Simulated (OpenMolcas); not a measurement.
# Ir⁵⁺ among point charges: CASSCF and CASPT2 levels and susceptibility

How does a field of 6 point charges split the states of Ir⁵⁺, and what χT follows?

The numbers are computed with OpenMolcas 26.06 (state-averaged CASSCF and CASPT2, spin-orbit coupling by RASSI with atomic mean-field integrals), except any that are marked as measured or tabulated.

## (1) The system

- Species: Ir⁵⁺ (iridium, Z = 77, 72 electrons)
- Basis: ANO-RCC-VTZP [8s7p5d3f1g], 84 functions
- Scalar Hamiltonian: DKH2, point nucleus
- Inactive shells: 1s 2s 2p 3s 3p 3d 4s 4p 4d 4f 5s 5p
- Active space: 4 electrons in 5 orbitals (5d)
- Some configurations of this space: 5d4
- Orbitals: optimised for each spin and parity, averaged over all roots

The outer shells:

5d4
```
5d [↑ ][↑ ][↑ ][↑ ][  ]
```

The ion sits among 6 point charges of -0.85 e arranged as an octahedron (Oh), 1.8 Å from the ion.

The work runs as a chain of OpenMolcas steps in one folder; each step below is one input file. Labels, J, g values, rates, χT and fits are worked out afterwards by a script from the matrices that RASSI stores. The input lists half of the charges; inversion (Group=XYZ) makes the rest.

## (2) One- and two-electron integrals

File a.inp:

```
&GATEWAY
Coord
1

Ir 0.0 0.0 0.0
Basis=ANO-RCC-VTZP
Group=XYZ
NoMove
AngMom=0.0 0.0 0.0
AMFI
XField
3 Angstrom 0
1.800000 0.000000 0.000000 -0.850000
0.000000 1.800000 0.000000 -0.850000
0.000000 0.000000 1.800000 -0.850000
&SEWARD
```

On the command line:

```sh
$ OMP_NUM_THREADS=1 MOLCAS_MEM=1689 MOLCAS_PROJECT=a pymolcas a.inp > a.log
```

The program printed:

```text
Basis set label: IR.ANO-RCC...8S7P5D3F1G.

      Electronic valence basis set:
      ------------------
      Associated Effective Charge  77.000000 au
      Associated Actual Charge     77.000000 au
      Nuclear Model: Point charge

      Shell  nPrim  nBasis  Cartesian Spherical Contaminant
         s      24       8        X
         p      21       7        X
         d      15       5                 X
         f      11       3                 X
         g       4       1                 X
                  Relativistic Douglas-Kroll-Hess integrals:
                    - DKH order of Hamiltonian: 2
                    - DKH order of Properties : 0
                  Atomic mean-field integrals
```

## (3) CASSCF: quintets of even parity, 5 roots

File a.inp:

```
&RASSCF
FileOrb=start.orb
Symmetry=1
Spin=5
nActEl=4 0 0
Inactive=15 19
Ras2=5 0
CIRoot=5 5 1
SDav=5
CIMx=300
Iter=120 100
PrWF=0.3
OrbListing=Nothing
MaxOrb=0
>>> COPY $Project.JobIph JOB001
```

start.orb holds the contracted functions of the basis, ordered by shell, or the orbitals of the step before.

The program printed, cut to the lines that bear on the results:

```text
[...]
      Number of active orbitals                  5
[...]
      Spin quantum number                      2.0
[...]
      Active orbitals                            5   0
[...]
      Number of CSFs                             5
      Number of root(s) required                 5
[...]
      Convergence after  8 iterations
[...]
      Natural orbitals and occupation numbers for root  1
      sym 1:   1.000000   1.000000  -0.000000   1.000000   1.000000
      Natural orbitals and occupation numbers for root  2
      sym 1:   1.000000   1.000000   1.000000   1.000000  -0.000000
      Natural orbitals and occupation numbers for root  3
      sym 1:   1.000000   0.000000   1.000000   1.000000   1.000000
::    RASSCF root number  1 Total energy: -17812.68648775
::    RASSCF root number  2 Total energy: -17812.68648775
::    RASSCF root number  3 Total energy: -17812.65973334
::    RASSCF root number  4 Total energy: -17812.65973334
::    RASSCF root number  5 Total energy: -17812.65973334
```

## (4) Reference wave functions, triplets of even parity, 45 roots

File a.inp:

```
&RASSCF
FileOrb=start.orb
Symmetry=1
Spin=3
nActEl=4 0 0
Inactive=15 19
Ras2=5 0
CIRoot=45 45 1
SDav=45
CIMx=300
Iter=120 100
PrWF=0.3
OrbListing=Nothing
MaxOrb=0
>>> COPY $Project.JobIph JOB002
```

On the command line:

```sh
$ OMP_NUM_THREADS=1 MOLCAS_MEM=1689 MOLCAS_PROJECT=a pymolcas a.inp > a.log
```

The program printed, cut to the lines that bear on the results:

```text
[...]
      Number of active orbitals                  5
[...]
      Spin quantum number                      1.0
[...]
      Active orbitals                            5   0
[...]
      Number of CSFs                            45
      Number of root(s) required                45
[...]
      Convergence after  7 iterations
[...]
      Natural orbitals and occupation numbers for root  1
      sym 1:   1.826586   1.014754   0.120939   0.979889   0.057832
      Natural orbitals and occupation numbers for root  2
      sym 1:   0.976781   1.017943   0.126128   1.824818   0.054331
      Natural orbitals and occupation numbers for root  3
      sym 1:   0.997910   1.805317   0.047806   1.001073   0.147894
::    RASSCF root number  1 Total energy: -17812.61301390
::    RASSCF root number  2 Total energy: -17812.61301390
::    RASSCF root number  3 Total energy: -17812.61301390
[...]
::    RASSCF root number 27 Total energy: -17812.54416597
::    RASSCF root number 28 Total energy: -17812.54107403
::    RASSCF root number 29 Total energy: -17812.54107403
::    RASSCF root number 30 Total energy: -17812.54107403
```

## (5) Reference wave functions, singlets of even parity, 50 roots

File a.inp:

```
&RASSCF
FileOrb=start.orb
Symmetry=1
Spin=1
nActEl=4 0 0
Inactive=15 19
Ras2=5 0
CIRoot=50 50 1
SDav=50
CIMx=300
Iter=120 100
PrWF=0.3
OrbListing=Nothing
MaxOrb=0
>>> COPY $Project.JobIph JOB003
```

The program printed, cut to the lines that bear on the results:

```text
[...]
      Number of active orbitals                  5
[...]
      Spin quantum number                      0.0
[...]
      Active orbitals                            5   0
[...]
      Number of CSFs                            50
      Number of root(s) required                50
[...]
      Convergence after  7 iterations
[...]
      Natural orbitals and occupation numbers for root  1
      sym 1:   1.102791   0.890959   1.773599   0.129086   0.103565
      Natural orbitals and occupation numbers for root  2
      sym 1:   0.713983   1.734232   1.344480   0.096570   0.110735
      Natural orbitals and occupation numbers for root  3
      sym 1:   1.802058   0.909824   1.078228   0.126687   0.083203
::    RASSCF root number  1 Total energy: -17812.56746379
::    RASSCF root number  2 Total energy: -17812.56746379
::    RASSCF root number  3 Total energy: -17812.56746379
[...]
::    RASSCF root number 27 Total energy: -17812.48742201
::    RASSCF root number 28 Total energy: -17812.48068014
::    RASSCF root number 29 Total energy: -17812.47499471
::    RASSCF root number 30 Total energy: -17812.47499471
```

## (6) RASSI: spin-orbit coupling between the states

File a.inp:

```
&RASSI
NrOfJobIphs=3 5 45 50
1 2 3 4 5
1 2 3 4 5 6 7 8 9 10 11 12 13 14 15 16 17 18 19 20 21 22 23 24 25 26 27
28 29 30 31 32 33 34 35 36 37 38 39 40 41 42 43 44 45
1 2 3 4 5 6 7 8 9 10 11 12 13 14 15 16 17 18 19 20 21 22 23 24 25 26 27
28 29 30 31 32 33 34 35 36 37 38 39 40 41 42 43 44 45 46 47 48 49 50
IphNames
JOB001
JOB002
JOB003
EJob
SpinOrbit
DIPRint=1.0
SOCoupling=1000.0
Subsets=2
Property=9
'ANGMOM' 1 'ANGMOM' 2 'ANGMOM' 3 'MLTPL  1' 1 'MLTPL  1' 2 'MLTPL  1' 3
'AMFI' 1 'AMFI' 2 'AMFI' 3
SOProperty=3
'ANGMOM' 1 'ANGMOM' 2 'ANGMOM' 3
```

The program printed, cut to the lines that bear on the results:

```text
SPIN-FREE ENERGIES:
  (Shifted by EMIN (a.u.) =     -17812.6864877483)
 SF State       Relative EMIN(au)   Rel lowest level(eV)    D:o, cm**(-1)      L_eff
     1             0.0000000000        0.0000000000              0.0000         2.0
     2             0.0000000000        0.0000000000              0.0000         2.0
     3             0.0267544118        0.7280246335           5871.9147         2.0
     4             0.0267544118        0.7280246335           5871.9147         2.0
     5             0.0267544118        0.7280246335           5871.9147         2.0
     6             0.0734738492        1.9993252897          16125.6460         4.2
     7             0.0734738492        1.9993252897          16125.6460         4.2
     8             0.0734738492        1.9993252897          16125.6460         4.2
     9             0.0911476851        2.4802548649          20004.6046         4.9
    10             0.0911476851        2.4802548649          20004.6046         4.9
[...]
Eigenvalues of complex Hamiltonian:
   -----------------------------------
  (Shifted by EMIN (a.u.) =     -17812.6864877483)
 SO State       Relative EMIN(au)   Rel lowest level(eV)    D:o, cm**(-1)     J-value
     1            -0.0636626496        0.0000000000              0.0000         0.5
     2            -0.0399556157        0.6451012561           5203.0925         1.1
     3            -0.0399556157        0.6451012561           5203.0925         1.0
     4            -0.0399556157        0.6451012561           5203.0925         1.0
     5            -0.0232655692        1.0992605576           8866.1343         1.9
     6            -0.0232655692        1.0992605576           8866.1343         1.6
     7            -0.0188277431        1.2200199581           9840.1246         2.0
     8            -0.0188277431        1.2200199581           9840.1246         2.0
     9            -0.0188277431        1.2200199581           9840.1246         1.7
    10            -0.0113333819        1.4239519151          11484.9467         2.4
    11             0.0038973684        1.8384017446          14827.7100         2.3
[...]
```

These steps: 16 s of run time, 1 thread, shared host.

Spin-free states, with their symmetry labels:

```
state  degeneracy  E (cm-1)  free-ion L (%)
   5E           2         0         D (100)
  5T2           3      5872         D (100)
  3T1           3     16126          H (59)
   3E           2     20005          H (95)
  3T1           3     21207          H (42)
  3T2           3     21619          H (53)
  3A2           1     23277         F (100)
  3A1           1     24056         G (100)
  3T1           3     25801          H (72)
  1T2           3     26123          I (53)
   1E           2     26447          I (83)
   3E           2     26637          G (83)
  3T2           3     26999          H (43)
  3T1           3     28094          G (56)
  1A2           1     29844          I (98)
  1A1           1     30179          G (42)
  1T2           3     30387          I (55)
  3T2           3     31236          G (78)
  1T1           3     31610          I (54)
  3T1           3     31915          F (40)
   3E           2     33442          D (86)
  3T2           3     34809          D (93)
   1E           2     35294          G (75)
  1T2           3     35385          I (87)
```

With spin-orbit coupling:

```tsv
E (cm-1)	Degeneracy	Label	2S+1
0.0	1	A1	5
5203	3	T1	5
8866	2	E	5
9840	3	T2	5
11485	1	A2	5
14828	3	T2	5
15568	3	T1	5
16673	1	A1	5
17248	2	E	5
17509	3	T1	5
17770	3	T2	5
21374	1	A1	3
24050	3	T2	3
24614	2	E	3
25845	3	T1	3
27393	3	T1	3
29976	3	T2	3
30168	1	A1	3
31050	3	T2	3
31196	2	E	3
31231	3	T1	3
32724	3	T1	3
33596	2	E	3
34009	1	A2	3
```

The table of states holds 24 of 43 computed; the rest, higher up, is left out.

Powder χT (cm³ K/mol): 0.00 at 2 K, 0.00 at 5 K, 0.00 at 10 K, 0.00 at 20 K, 0.01 at 50 K, 0.02 at 100 K, 0.03 at 150 K, 0.04 at 200 K, 0.05 at 250 K, 0.06 at 300 K.

A ligand-field fit to the states below 45000 cm-1 gives 10Dq = 5936 cm-1, B = 934 cm-1 and C = 3909 cm-1 (C/B = 4.19), with a deviation of 76 cm-1.

(Continued in part 2 of 2.)

Cost: of two timed runs behind this, the shorter needed 10 s of wall time and the longer 16 s, on one thread (processor not recorded).
